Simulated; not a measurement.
# Ionisation of Au: one atom, several choices of functional

Aim: the ionisation energy of Au ([Xe] 4f14 5d10 6s1) to Au⁺ ([Xe] 4f14 5d10) for each choice of functional, and which comes nearest the tabulated value.

Program: a radial shooting solver on a logarithmic mesh, Libxc functionals. Level of theory: Dirac Kohn-Sham, spin-unpolarised, spherical densities, point nucleus. These are calculated values, not measurements, unless marked.

## Step 1: The atom as given

| Property | Result |
| --- | --- |
| element | gold (Z = 79) |
| charge | 0 |
| electrons | 79 |
| configuration | [Xe] 4f14 5d10 6s1 |
| ion | Au⁺, [Xe] 4f14 5d10 |
| choices | exchange-only PBE; exchange-only LDA; SOGGA; PBE; OLYP; BLYP; RPBE |

Outer shells as boxes (Hund's rule):

Au
```
[Xe] core
4f [↑↓][↑↓][↑↓][↑↓][↑↓][↑↓][↑↓]
5d [↑↓][↑↓][↑↓][↑↓][↑↓]
6s [↑ ]
```

Au⁺
```
[Xe] core
4f [↑↓][↑↓][↑↓][↑↓][↑↓][↑↓][↑↓]
5d [↑↓][↑↓][↑↓][↑↓][↑↓]
```

## Step 2: exchange-only PBE: Au

Settings of this run:

```text
Z 79
configuration [Xe] 4f14 5d10 6s1
relativity Dirac
functional pbe,
spin unpolarised
j_filling energy
nucleus point
c 137.035999084
```

## Step 3: exchange-only PBE: Au⁺

Settings, as their differences from step 2:

```diff
@@ -1,3 +1,3 @@
 Z 79
-configuration [Xe] 4f14 5d10 6s1
+configuration [Xe] 4f14 5d10
 relativity Dirac
```

## Step 4: exchange-only LDA: Au

Settings of this run:

```text
Z 79
configuration [Xe] 4f14 5d10 6s1
relativity Dirac
functional lda,
spin unpolarised
j_filling energy
nucleus point
c 137.035999084
```

## Step 5: exchange-only LDA: Au⁺

Settings, as their differences from step 4:

```diff
@@ -1,3 +1,3 @@
 Z 79
-configuration [Xe] 4f14 5d10 6s1
+configuration [Xe] 4f14 5d10
 relativity Dirac
```

## Step 6: SOGGA: Au

Settings of this run:

```text
Z 79
configuration [Xe] 4f14 5d10 6s1
relativity Dirac
functional sogga,pbe
spin unpolarised
j_filling energy
nucleus point
c 137.035999084
```

## Step 7: SOGGA: Au⁺

Settings, as their differences from step 6:

```diff
@@ -1,3 +1,3 @@
 Z 79
-configuration [Xe] 4f14 5d10 6s1
+configuration [Xe] 4f14 5d10
 relativity Dirac
```

## Step 8: PBE: Au

Settings of this run:

```text
Z 79
configuration [Xe] 4f14 5d10 6s1
relativity Dirac
functional pbe,pbe
spin unpolarised
j_filling energy
nucleus point
c 137.035999084
```

## Step 9: PBE: Au⁺

Settings, as their differences from step 8:

```diff
@@ -1,3 +1,3 @@
 Z 79
-configuration [Xe] 4f14 5d10 6s1
+configuration [Xe] 4f14 5d10
 relativity Dirac
```

## Step 10: OLYP: Au

Settings of this run:

```text
Z 79
configuration [Xe] 4f14 5d10 6s1
relativity Dirac
functional optx,lyp
spin unpolarised
j_filling energy
nucleus point
c 137.035999084
```

## Step 11: OLYP: Au⁺

Settings, as their differences from step 10:

```diff
@@ -1,3 +1,3 @@
 Z 79
-configuration [Xe] 4f14 5d10 6s1
+configuration [Xe] 4f14 5d10
 relativity Dirac
```

## Step 12: BLYP: Au

Settings of this run:

```text
Z 79
configuration [Xe] 4f14 5d10 6s1
relativity Dirac
functional b88,lyp
spin unpolarised
j_filling energy
nucleus point
c 137.035999084
```

## Step 13: BLYP: Au⁺

Settings, as their differences from step 12:

```diff
@@ -1,3 +1,3 @@
 Z 79
-configuration [Xe] 4f14 5d10 6s1
+configuration [Xe] 4f14 5d10
 relativity Dirac
```

## Step 14: RPBE: Au

Settings of this run:

```text
Z 79
configuration [Xe] 4f14 5d10 6s1
relativity Dirac
functional rpbe,pbe
spin unpolarised
j_filling energy
nucleus point
c 137.035999084
```

## Step 15: RPBE: Au⁺

Settings, as their differences from step 14:

```diff
@@ -1,3 +1,3 @@
 Z 79
-configuration [Xe] 4f14 5d10 6s1
+configuration [Xe] 4f14 5d10
 relativity Dirac
```

Q: Predict the outcome of this session. Wanted: for each run, functional; E(Au); Δ-SCF; −ε(HOMO); <r> HOMO; error.

**Answer**, as computed:

| functional | E(Au) (hartree) | Δ-SCF (eV) | −ε(HOMO) (eV) | <r> HOMO (bohr) | error (eV) |
| --- | --- | --- | --- | --- | --- |
| exchange-only PBE | -19043.2981 | 8.770 | 5.126 | 2.947 | -0.46 |
| exchange-only LDA | -19029.2739 | 8.706 | 5.068 | 2.896 | -0.52 |
| SOGGA | -19042.1962 | 9.331 | 5.697 | 2.852 | +0.11 |
| PBE | -19048.0965 | 9.427 | 5.780 | 2.867 | +0.20 |
| OLYP | -19054.7849 | 9.090 | 5.437 | 2.908 | -0.14 |
| BLYP | -19049.1262 | 9.484 | 5.792 | 2.877 | +0.26 |
| RPBE | -19048.6385 | 9.297 | 5.664 | 2.885 | +0.07 |

What this shows: The NIST Atomic Spectra Database lists 9.226 eV (measured). The smallest miss is that of RPBE (+0.07 eV), the largest that of exchange-only LDA (-0.52 eV). The ionisation energies span 0.78 eV, the total energies of Au 694 eV: most of the change in the total cancels in the difference. Spin polarisation and multiplet splitting are left out, so open shells lie too high by an amount that depends on their filling.

**Sources of the measured values.**

NIST Atomic Spectra Database reports: ionisation energy of Au 9.22555 eV.

Cost: 14 timed runs behind this needed 0.18 to 0.21 s of wall time each (median 0.2 s), on one thread (processor not recorded).
